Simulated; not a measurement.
# C2H5BCl2: single points with varied inputs

How do the results and run time of C2H5BCl2 respond when the settings are drawn wide?

The runs use an electronic-structure code, Gaussian basis; the settings change from run to run.

**1. The molecule**

The geometry comes from an earlier relaxation with PBE0-D4 in a triple-zeta def2 set; it is a stationary point, not always the lowest conformer.

SMILES `CCB(Cl)Cl`, 10 atoms, charge 0, spin multiplicity 1.

Atoms are counted from 1 here; the program's logs count them from 0.

Bond lengths: C1–C2 1.521 Å, C1–H6 1.092 Å, C1–H7 1.092 Å, C1–H8 1.092 Å, C2–B3 1.557 Å, C2–H9 1.099 Å, C2–H10 1.099 Å, B3–Cl4 1.749 Å, B3–Cl5 1.753 Å. Angles: C2–C1–H6 111.3°, C2–C1–H7 111.3°, C2–C1–H8 111.1°, H6–C1–H7 107.2°, H6–C1–H8 107.8°, H7–C1–H8 107.8°, C1–C2–B3 117.6°, C1–C2–H9 110.8°, C1–C2–H10 110.9°, B3–C2–H9 106.4°, B3–C2–H10 106.5°, H9–C2–H10 103.5°, C2–B3–Cl4 122.6°, C2–B3–Cl5 119.9°, Cl4–B3–Cl5 117.6°.

**2. wB97X/def2-mTZVPP**

Set apart from the defaults: the search for lower states set to light.

in.yaml

```yaml
crystal:
  periodic: [false, false, false]
  atoms:
    - {symbol: C, position_ang: [-0.583364, -0.670951, 0.897651]}
    - {symbol: C, position_ang: [0.477296, 0.210286, 0.255261]}
    - {symbol: B, position_ang: [0.296221, 0.581080, -1.245631]}
    - {symbol: Cl, position_ang: [-1.060922, 0.021570, -2.196355]}
    - {symbol: Cl, position_ang: [1.482188, 1.597002, -2.043075]}
    - {symbol: H, position_ang: [-0.660335, -1.634372, 0.389698]}
    - {symbol: H, position_ang: [-1.568956, -0.203274, 0.852632]}
    - {symbol: H, position_ang: [-0.352325, -0.863766, 1.947236]}
    - {symbol: H, position_ang: [1.472233, -0.247280, 0.344775]}
    - {symbol: H, position_ang: [0.580967, 1.158304, 0.800708]}
basis:
  gaussian: {orbitals: def2-mTZVPP}
hamiltonian: {xc: {name: wB97X}}
scf: {lower_state_search: light}
output: {forces: true}
```

Launch:

```
$ dft run in.yaml --threads 4 --pin off --events-out ev --progress --plain --max-ram 10444MiB
```

Log, shortened:

```text
Functional definition: wB97X
  name "wB97X"
  cite "Chai & Head-Gordon, J. Chem. Phys. 128, 084106 (2008) doi:10.1063/1.2834918"
  cite "Becke, J. Chem. Phys. 107, 8554 (1997) doi:10.1063/1.475007"
[...]
  # The coefficients of nought are those of the uniform gas.
[...]
      + exact_x_lr(omega)
[...]
      + integral(e_c_pw_opposite_spin*poly(b97_u_opposite, 1, cos1, cos2, cos3, cos4))
1248 factors; integrals over basis functions are off by at most 1.2e-3 eV
296 factors; integrals over basis functions are off by at most 8.0e-6 eV
[...]
mean field -27880.46800637 eV, -1024.5883011742 hartree, gradient 1.4e-5 eV, S^2 0.000000; 0 other end points of the search recorded, 0 dependent functions left out
[...]
reference -27880.46797636 eV, -1024.5883000714 hartree; 28, 28 occupied and 108, 108 virtual orbitals, 1248 factors
Total energy: -27880.46797636 eV, -1024.5883000714 hartree
Atom 0 at    -0.583364    -0.670951     0.897651 Å, force    -0.099707    -0.081524     0.056758 eV/Å
Atom 1 at     0.477296     0.210286     0.255261 Å, force     0.173287     0.090721     0.050603 eV/Å
Atom 2 at     0.296221     0.581080    -1.245631 Å, force    -0.015503    -0.027401     0.056011 eV/Å
Atom 3 at    -1.060922     0.021570    -2.196355 Å, force    -0.137614    -0.059611    -0.087204 eV/Å
Atom 4 at     1.482188     1.597002    -2.043075 Å, force     0.122478     0.101002    -0.070436 eV/Å
Atom 5 at    -0.660335    -1.634372     0.389698 Å, force     0.001827    -0.007926    -0.003540 eV/Å
Atom 6 at    -1.568956    -0.203274     0.852632 Å, force    -0.006753     0.005725     0.001064 eV/Å
Atom 7 at    -0.352325    -0.863766     1.947236 Å, force     0.004460     0.005593    -0.008867 eV/Å
Atom 8 at     1.472233    -0.247280     0.344775 Å, force    -0.026967    -0.004859     0.005812 eV/Å
Atom 9 at     0.580967     1.158304     0.800708 Å, force    -0.015508    -0.021719    -0.000200 eV/Å
Dipole moment:     0.025844    -0.085413     0.314194 e Å
```

It took 4.3 s on 4 threads of Arm Neoverse V1, shared host; peak memory 0.41 GiB.

Largest force 0.202 eV/Å, dipole 1.57 D.

**3. RPA/6-31G***

This run has unrestricted orbitals, atoms shaken by 0.15 Å, the search for lower states set to light.

in.yaml

```yaml
crystal:
  periodic: [false, false, false]
  atoms:
    - {symbol: C, position_ang: [-0.620614, -0.823872, 0.889419]}
    - {symbol: C, position_ang: [0.275199, 0.063734, 0.338099]}
    - {symbol: B, position_ang: [0.269269, 0.630089, -1.302214]}
    - {symbol: Cl, position_ang: [-1.121561, 0.004784, -2.115826]}
    - {symbol: Cl, position_ang: [1.450655, 1.398741, -1.799528]}
    - {symbol: H, position_ang: [-0.778618, -1.646563, 0.374294]}
    - {symbol: H, position_ang: [-1.414600, -0.104682, 0.910043]}
    - {symbol: H, position_ang: [-0.003285, -0.886906, 1.866327]}
    - {symbol: H, position_ang: [1.738726, -0.459167, 0.288638]}
    - {symbol: H, position_ang: [0.525542, 1.170087, 0.814240]}
basis:
  gaussian: {orbitals: "6-31G*"}
magnetization: {spin_polarized: true, initial_magnetization: 0}
hamiltonian: {xc: {name: HF}}
correlation: {method: rpa}
scf: {lower_state_search: light}
```

Launched as before.

Log:

```text
Functional definition: HF
  name "HF"
  cite "Fock, Z. Phys. 61, 126 (1930) doi:10.1007/BF01340294"
  parent pbe
  exchange = exact_x
  correlation = 0
919 factors; integrals over basis functions are off by at most 6.4e-4 eV
mean field evaluation 1: about -27812.8489 eV, gradient 1.9e1 eV
mean field evaluation 2: about -27812.9414 eV, gradient 1.9e1 eV
mean field evaluation 4: about -27815.1113 eV, gradient 2.3e0 eV
mean field evaluation 8: about -27815.1521 eV, gradient 1.4e-1 eV
mean field evaluation 16: about -27815.1414 eV, gradient 3.0e-1 eV
mean field -27815.15232089 eV, -1022.1879940053 hartree, gradient 7.5e-6 eV, S^2 0.000000; 2 other end points of the search recorded, 0 dependent functions left out
13 core orbitals not correlated: weight in the atoms' cores, before any rotation towards them, 1.000 or more for the frozen orbitals, at most 0.000 for the correlated occupied ones
reference -27815.15232089 eV, -1022.1879940053 hartree; 15, 15 occupied and 65, 65 virtual orbitals, 919 factors
Total energy: -27834.33840055 eV, -1022.8930694279 hartree
```

Run time: 1.1 s. Hardware: 4 threads of Arm Neoverse V1, shared host.

⟨S²⟩ 0.000.

**4. SPW92/def2-TZVP**

Options: charge +1, multiplicity 2, restricted open-shell orbitals, atoms shaken by 0.08 Å.

in.yaml

```yaml
crystal:
  periodic: [false, false, false]
  atoms:
    - {symbol: C, position_ang: [-0.630779, -0.607722, 0.829541]}
    - {symbol: C, position_ang: [0.333163, 0.229488, 0.239762]}
    - {symbol: B, position_ang: [0.423734, 0.553608, -1.273906]}
    - {symbol: Cl, position_ang: [-0.985486, -0.051598, -2.130856]}
    - {symbol: Cl, position_ang: [1.380081, 1.573813, -2.152533]}
    - {symbol: H, position_ang: [-0.697300, -1.562455, 0.407997]}
    - {symbol: H, position_ang: [-1.759121, -0.039092, 0.927619]}
    - {symbol: H, position_ang: [-0.145691, -0.938413, 1.935994]}
    - {symbol: H, position_ang: [1.342430, -0.294779, 0.460715]}
    - {symbol: H, position_ang: [0.531496, 1.224568, 0.818907]}
basis:
  gaussian: {orbitals: def2-TZVP}
total_charge: 1
magnetization: {spin_polarized: false, initial_magnetization: 1}
hamiltonian: {xc: {name: SPW92}}
output: {forces: true}
```

Same command.

Log, shortened:

```text
Functional definition: SPW92
  name "SPW92"
  cite "Dirac, Proc. Camb. Phil. Soc. 26, 376 (1930) doi:10.1017/S0305004100016108"
  cite "Slater, Phys. Rev. 81, 385 (1951) doi:10.1103/PhysRev.81.385"
  cite "Perdew & Wang, Phys. Rev. B 45, 13244 (1992) doi:10.1103/PhysRevB.45.13244"
[...]
1261 factors; their error is unknown
[...]
mean field -27761.08818332 eV, -1020.2011735954 hartree, gradient 7.4e-6 eV, S^2 0.750000; 12 other end points of the search recorded, 0 dependent functions left out
[...]
reference -27761.08821989 eV, -1020.2011749395 hartree; 28, 27 occupied and 169, 170 virtual orbitals, 1261 factors
Total energy: -27761.08821989 eV, -1020.2011749395 hartree
Atom 0 at    -0.630779    -0.607722     0.829541 Å, force    -3.080668     1.836758     3.123853 eV/Å
Atom 1 at     0.333163     0.229488     0.239762 Å, force     3.095396     1.300502     2.430735 eV/Å
Atom 2 at     0.423734     0.553608    -1.273906 Å, force    -1.589267    -0.274949    -1.512294 eV/Å
Atom 3 at    -0.985486    -0.051598    -2.130856 Å, force     0.084305    -0.279616     0.345545 eV/Å
Atom 4 at     1.380081     1.573813    -2.152533 Å, force     1.395695     0.822613    -0.085921 eV/Å
Atom 5 at    -0.697300    -1.562455     0.407997 Å, force    -0.302141    -1.973230    -0.954422 eV/Å
Atom 6 at    -1.759121    -0.039092     0.927619 Å, force     2.866084    -1.695078     0.302012 eV/Å
Atom 7 at    -0.145691    -0.938413     1.935994 Å, force    -1.343817     0.830252    -1.589845 eV/Å
Atom 8 at     1.342430    -0.294779     0.460715 Å, force    -0.373243     0.247134    -1.032959 eV/Å
Atom 9 at     0.531496     1.224568     0.818907 Å, force    -0.752343    -0.814385    -1.026705 eV/Å
Dipole moment:     0.164956    -0.225753     0.921219 e Å
```

Run time: 8 s. Hardware: 4 threads of Arm Neoverse V1, shared host; peak memory 0.56 GiB.

Largest force 4.756 eV/Å.

**5. BHLYP/def2-mTZVPP**

This run has atoms shaken by 0.15 Å.

in.yaml

```yaml
crystal:
  periodic: [false, false, false]
  atoms:
    - {symbol: C, position_ang: [-0.587177, -0.482441, 1.171347]}
    - {symbol: C, position_ang: [0.155345, 0.160591, 0.146206]}
    - {symbol: B, position_ang: [0.398797, 0.526239, -1.466328]}
    - {symbol: Cl, position_ang: [-1.033009, -0.003398, -2.197792]}
    - {symbol: Cl, position_ang: [1.408352, 1.647115, -1.726153]}
    - {symbol: H, position_ang: [-0.580797, -1.571183, 0.748173]}
    - {symbol: H, position_ang: [-1.498708, -0.047751, 0.809936]}
    - {symbol: H, position_ang: [-0.452034, -0.824034, 2.098861]}
    - {symbol: H, position_ang: [1.354056, -0.124998, 0.251898]}
    - {symbol: H, position_ang: [0.330528, 1.144636, 0.727127]}
basis:
  gaussian: {orbitals: def2-mTZVPP}
hamiltonian: {xc: {name: BHLYP}}
```

Launched as before.

Log:

```text
Functional definition: BHLYP
  name "BHLYP"
  cite "Becke, J. Chem. Phys. 98, 1372 (1993) doi:10.1063/1.464304"
  cite "Becke, Phys. Rev. A 38, 3098 (1988) doi:10.1103/PhysRevA.38.3098"
  cite "Lee, Yang & Parr, Phys. Rev. B 37, 785 (1988) doi:10.1103/PhysRevB.37.785"
  parameter a = 0.5
  exchange = (1 - a)*b88_x + a*exact_x
  correlation = lyp_c
1502 factors; their error is unknown
mean field evaluation 1: about -27869.1478 eV, gradient 4.7e1 eV
mean field evaluation 2: about -27869.0908 eV, gradient 4.7e1 eV
mean field evaluation 4: about -27874.5222 eV, gradient 1.5e0 eV
mean field evaluation 8: about -27874.7599 eV, gradient 4.2e-1 eV
mean field evaluation 16: about -27874.7601 eV, gradient 3.3e-5 eV
mean field -27874.76006488 eV, -1024.3785381934 hartree, gradient 3.3e-5 eV, S^2 0.000000; 0 other end points of the search recorded, 0 dependent functions left out
reference -27874.76024505 eV, -1024.3785448145 hartree; 28, 28 occupied and 108, 108 virtual orbitals, 1502 factors
Total energy: -27874.76024505 eV, -1024.3785448145 hartree
```

It took 1.4 s on 4 threads of Arm Neoverse V1, shared host; peak memory 0.28 GiB.

**6. CAM-B3LYP/cc-pVTZ-DK**

Options: a grid of angular degree 11, high accuracy.

in.yaml

```yaml
crystal:
  periodic: [false, false, false]
  atoms:
    - {symbol: C, position_ang: [-0.583364, -0.670951, 0.897651]}
    - {symbol: C, position_ang: [0.477296, 0.210286, 0.255261]}
    - {symbol: B, position_ang: [0.296221, 0.581080, -1.245631]}
    - {symbol: Cl, position_ang: [-1.060922, 0.021570, -2.196355]}
    - {symbol: Cl, position_ang: [1.482188, 1.597002, -2.043075]}
    - {symbol: H, position_ang: [-0.660335, -1.634372, 0.389698]}
    - {symbol: H, position_ang: [-1.568956, -0.203274, 0.852632]}
    - {symbol: H, position_ang: [-0.352325, -0.863766, 1.947236]}
    - {symbol: H, position_ang: [1.472233, -0.247280, 0.344775]}
    - {symbol: H, position_ang: [0.580967, 1.158304, 0.800708]}
basis:
  gaussian: {orbitals: cc-pVTZ-DK, final_grid: {core_spheres: 5, valence_spheres: 4, degree: 11}}
hamiltonian: {xc: {name: CAM-B3LYP}}
accuracy: high
output: {forces: true}
```

Launched as before.

Log, shortened:

```text
Functional definition: CAM-B3LYP
  name "CAM-B3LYP"
  cite "Yanai, Tew & Handy, Chem. Phys. Lett. 393, 51 (2004) doi:10.1016/j.cplett.2004.06.011"
  cite "Iikura, Tsuneda, Yanai & Hirao, J. Chem. Phys. 115, 3540 (2001) doi:10.1063/1.1383587"
  cite "Becke, Phys. Rev. A 38, 3098 (1988) doi:10.1103/PhysRevA.38.3098"
  cite "Lee, Yang & Parr, Phys. Rev. B 37, 785 (1988) doi:10.1103/PhysRevB.37.785"
  cite "Vosko, Wilk & Nusair, Can. J. Phys. 58, 1200 (1980) doi:10.1139/p80-159"
[...]
  # Exact exchange under (alpha + beta erf(omega r))/r, Becke's under what is left of 1/r.
[...]
4000 factors; integrals over basis functions are off by at most 3.6e-9 eV
579 factors; integrals over basis functions are off by at most 2.3e-9 eV
[...]
Relativity: scalar
Atom 0 at    -0.583364    -0.670951     0.897651 Å, force    -0.052937    -0.106644     0.230680 eV/Å
Atom 1 at     0.477296     0.210286     0.255261 Å, force     0.140530     0.127544    -0.131139 eV/Å
Atom 2 at     0.296221     0.581080    -1.245631 Å, force    -0.035175    -0.064764     0.128189 eV/Å
Atom 3 at    -1.060922     0.021570    -2.196355 Å, force    -0.062232    -0.018996    -0.060441 eV/Å
Atom 4 at     1.482188     1.597002    -2.043075 Å, force     0.095695     0.065538    -0.013523 eV/Å
Atom 5 at    -0.660335    -1.634372     0.389698 Å, force     0.013024     0.038854     0.022449 eV/Å
Atom 6 at    -1.568956    -0.203274     0.852632 Å, force     0.045812    -0.011633     0.006710 eV/Å
Atom 7 at    -0.352325    -0.863766     1.947236 Å, force    -0.055333     0.008063    -0.134779 eV/Å
Atom 8 at     1.472233    -0.247280     0.344775 Å, force    -0.084738     0.044861    -0.002536 eV/Å
Atom 9 at     0.580967     1.158304     0.800708 Å, force    -0.004647    -0.082822    -0.045610 eV/Å
Dipole moment:     0.021493    -0.084573     0.303055 e Å
```

Run time: 15 s. Hardware: 4 threads of Arm Neoverse V1, shared host; peak memory 1.8 GiB.

Largest force 0.260 eV/Å, dipole 1.51 D.

**7. PBE0-DH/x2c-TZVPPall**

Changes to in.yaml since step 6:

```diff
@@ -14,5 +14,3 @@
 basis:
-  gaussian: {orbitals: cc-pVTZ-DK, final_grid: {core_spheres: 5, valence_spheres: 4, degree: 11}}
-hamiltonian: {xc: {name: CAM-B3LYP}}
-accuracy: high
-output: {forces: true}
+  gaussian: {orbitals: x2c-TZVPPall}
+hamiltonian: {xc: {name: PBE0-DH}}
```

Launched as before.

Log, shortened:

```text
Functional definition: PBE0-DH
  name "PBE0-DH"
  cite "Brémond & Adamo, J. Chem. Phys. 135, 024106 (2011) doi:10.1063/1.3604569"
  cite "Perdew, Burke & Ernzerhof, Phys. Rev. Lett. 77, 3865 (1996) doi:10.1103/PhysRevLett.77.3865"
[...]
1463 factors; integrals over basis functions are off by at most 1.1e-3 eV
[...]
mean field -27943.80770289 eV, -1026.9159920881 hartree, gradient 4.1e-6 eV, S^2 0.000000; 0 other end points of the search recorded, 0 dependent functions left out
13 core orbitals not correlated: weight in the atoms' cores, before any rotation towards them, 1.000 or more for the frozen orbitals, at most 0.000 for the correlated occupied ones
reference -27943.80772302 eV, -1026.9159928277 hartree; 15, 15 occupied and 219, 219 virtual orbitals, 1463 factors
second order -27.66157943 eV of doubles, -0.00000000 eV of singles
Total energy: -27947.26542045 eV, -1027.0430608645 hartree
Relativity: scalar
```

Wall time 5.5 s (4 threads of Arm Neoverse V1, shared host); peak memory 0.64 GiB.

**8. wPBEh/def2-SVP**

Options: density fitting with def2-universal-jkfit, the search for lower states set to full.

Changes to in.yaml since step 7:

```diff
@@ -14,3 +14,5 @@
 basis:
-  gaussian: {orbitals: x2c-TZVPPall}
-hamiltonian: {xc: {name: PBE0-DH}}
+  gaussian: {orbitals: def2-SVP, fitting: {mean_field: def2-universal-jkfit}}
+hamiltonian: {xc: {name: wPBEh}}
+scf: {lower_state_search: full}
+output: {forces: true}
```

Same command.

Log, shortened:

```text
Functional definition: wPBEh
  name "wPBEh"
  cite "Heyd, Scuseria & Ernzerhof, J. Chem. Phys. 118, 8207 (2003) doi:10.1063/1.1564060"
  cite "Krukau, Vydrov, Izmaylov & Scuseria, J. Chem. Phys. 125, 224106 (2006) doi:10.1063/1.2404663"
  cite "Heyd & Scuseria, J. Chem. Phys. 120, 7274 (2004) doi:10.1063/1.1668634"
  cite "Ernzerhof & Perdew, J. Chem. Phys. 109, 3313 (1998) doi:10.1063/1.476928"
  cite "Perdew, Burke & Ernzerhof, Phys. Rev. Lett. 77, 3865 (1996) doi:10.1103/PhysRevLett.77.3865"
  parent pbe
[...]
571 factors; integrals over basis functions are off by at most 2.3e-1 eV
571 factors; integrals over basis functions are off by at most 1.8e-7 eV
[...]
mean field -27859.49655248 eV, -1023.8176144587 hartree, gradient 2.0e-5 eV, S^2 0.000000; 0 other end points of the search recorded, 0 dependent functions left out
[...]
Atom 0 at    -0.583364    -0.670951     0.897651 Å, force     0.203030     0.157165    -0.086992 eV/Å
Atom 1 at     0.477296     0.210286     0.255261 Å, force    -0.251329    -0.160281    -0.005229 eV/Å
Atom 2 at     0.296221     0.581080    -1.245631 Å, force     0.047193     0.031701    -0.003951 eV/Å
Atom 3 at    -1.060922     0.021570    -2.196355 Å, force    -0.137094    -0.059329    -0.087173 eV/Å
Atom 4 at     1.482188     1.597002    -2.043075 Å, force     0.108607     0.096858    -0.084884 eV/Å
Atom 5 at    -0.660335    -1.634372     0.389698 Å, force    -0.034117    -0.265901    -0.130331 eV/Å
Atom 6 at    -1.568956    -0.203274     0.852632 Å, force    -0.275266     0.114076    -0.007095 eV/Å
Atom 7 at    -0.352325    -0.863766     1.947236 Å, force     0.039748    -0.065934     0.281411 eV/Å
Atom 8 at     1.472233    -0.247280     0.344775 Å, force     0.255582    -0.092086     0.007871 eV/Å
Atom 9 at     0.580967     1.158304     0.800708 Å, force     0.043646     0.243731     0.116373 eV/Å
Dipole moment:     0.028924    -0.071404     0.276820 e Å
```

It took 1.3 s on 4 threads of Arm Neoverse V1, shared host.

Largest force 0.298 eV/Å, dipole 1.38 D.

**9. PBE/6-31G***

Set apart from the defaults: atoms shaken by 0.08 Å, D3(BJ) with three-body dispersion, high accuracy.

in.yaml

```yaml
crystal:
  periodic: [false, false, false]
  atoms:
    - {symbol: C, position_ang: [-0.526862, -0.726133, 0.935334]}
    - {symbol: C, position_ang: [0.436919, 0.288100, 0.235563]}
    - {symbol: B, position_ang: [0.175477, 0.671187, -1.324079]}
    - {symbol: Cl, position_ang: [-1.157893, 0.021399, -2.162783]}
    - {symbol: Cl, position_ang: [1.464225, 1.554254, -2.144624]}
    - {symbol: H, position_ang: [-0.673022, -1.698671, 0.367302]}
    - {symbol: H, position_ang: [-1.572290, -0.253559, 0.978000]}
    - {symbol: H, position_ang: [-0.207841, -0.856401, 2.013770]}
    - {symbol: H, position_ang: [1.434369, -0.284076, 0.348983]}
    - {symbol: H, position_ang: [0.490841, 1.171617, 0.818904]}
basis:
  gaussian: {orbitals: "6-31G*"}
hamiltonian: {xc: {name: PBE}, dispersion: d3bjatm}
accuracy: high
output: {forces: true}
```

Same command.

Log, shortened:

```text
Functional definition: PBE
  name "PBE"
  cite "Perdew, Burke & Ernzerhof, Phys. Rev. Lett. 77, 3865 (1996) doi:10.1103/PhysRevLett.77.3865"
  parent pbe
[...]
2111 factors; integrals over basis functions are off by at most 5.8e-9 eV
[...]
mean field -27863.94408159 eV, -1023.9810581389 hartree, gradient 6.5e-8 eV, S^2 0.000000; 0 other end points of the search recorded, 0 dependent functions left out
[...]
reference -27863.94408433 eV, -1023.9810582395 hartree; 28, 28 occupied and 65, 65 virtual orbitals, 2111 factors
Total energy: -27864.18240456 eV, -1023.9898163463 hartree
Atom 0 at    -0.526862    -0.726133     0.935334 Å, force    -1.600279     0.938153    -0.045115 eV/Å
Atom 1 at     0.436919     0.288100     0.235563 Å, force     0.354388    -2.868582    -1.014197 eV/Å
Atom 2 at     0.175477     0.671187    -1.324079 Å, force     1.578458    -0.539961     1.996641 eV/Å
Atom 3 at    -1.157893     0.021399    -2.162783 Å, force    -1.111823    -0.265040    -0.833086 eV/Å
Atom 4 at     1.464225     1.554254    -2.144624 Å, force    -0.120077     0.256485    -0.217091 eV/Å
Atom 5 at    -0.673022    -1.698671     0.367302 Å, force     0.477715     0.776997     0.692584 eV/Å
Atom 6 at    -1.572290    -0.253559     0.978000 Å, force     0.941330    -0.597958     0.048481 eV/Å
Atom 7 at    -0.207841    -0.856401     2.013770 Å, force    -0.208014    -0.310927    -0.962758 eV/Å
Atom 8 at     1.434369    -0.284076     0.348983 Å, force    -0.638656     1.274134    -0.549879 eV/Å
Atom 9 at     0.490841     1.171617     0.818904 Å, force     0.326958     1.336699     0.884420 eV/Å
Dipole moment:    -0.030601    -0.060354     0.243506 e Å
```

Wall time 3.2 s (4 threads of Arm Neoverse V1, shared host); peak memory 0.26 GiB.

Largest force 3.063 eV/Å, dipole 1.21 D.

**10. All runs side by side**

```csv
level,charge,multiplicity,geometry,functions,energy (eV),time
wB97X/def2-mTZVPP,0,1,relaxed,136,-27880.468,4.3 s
RPA/6-31G*,0,1,shaken,93,-27834.338,1.1 s
SPW92/def2-TZVP,1,2,shaken,197,-27761.088,8 s
BHLYP/def2-mTZVPP,0,1,shaken,136,-27874.760,1.4 s
CAM-B3LYP/cc-pVTZ-DK,0,1,relaxed,228,-27959.287,15 s
PBE0-DH/x2c-TZVPPall,0,1,relaxed,247,-27947.265,5.5 s
wPBEh/def2-SVP,0,1,relaxed,103,-27859.497,1.3 s
PBE/6-31G*,0,1,shaken,93,-27864.182,3.2 s
```

**11. Results**

| quantity | value |
| --- | --- |
| runs | 8 |
| quickest | RPA/6-31G*, 1.1 s |
| slowest | CAM-B3LYP/cc-pVTZ-DK, 15 s |
| spread of total energies, same state and geometry | 99.8 eV |
| dipole, same state and geometry | 1.38 to 1.57 D |

What this shows: CAM-B3LYP/cc-pVTZ-DK took 13 times as long as RPA/6-31G*. The jobs differ in tasks and options as well as level. Total energies at one charge and spin differ by 100 eV between levels, so only differences within one level mean anything. Some of these runs are scalar-relativistic and others not, which shifts the totals of all-electron atoms past neon by eV; core potentials, where a basis has them, take the core out of the total altogether. At the PBE0-D4/def2-TZVP geometry and in the same state, runs without warnings or point charges leave forces up to 0.30 eV/Å (wPBEh/def2-SVP), against 3.1 eV/Å where the atoms were moved. At that geometry and state the dipole changes by 14 % between the lowest and highest value.
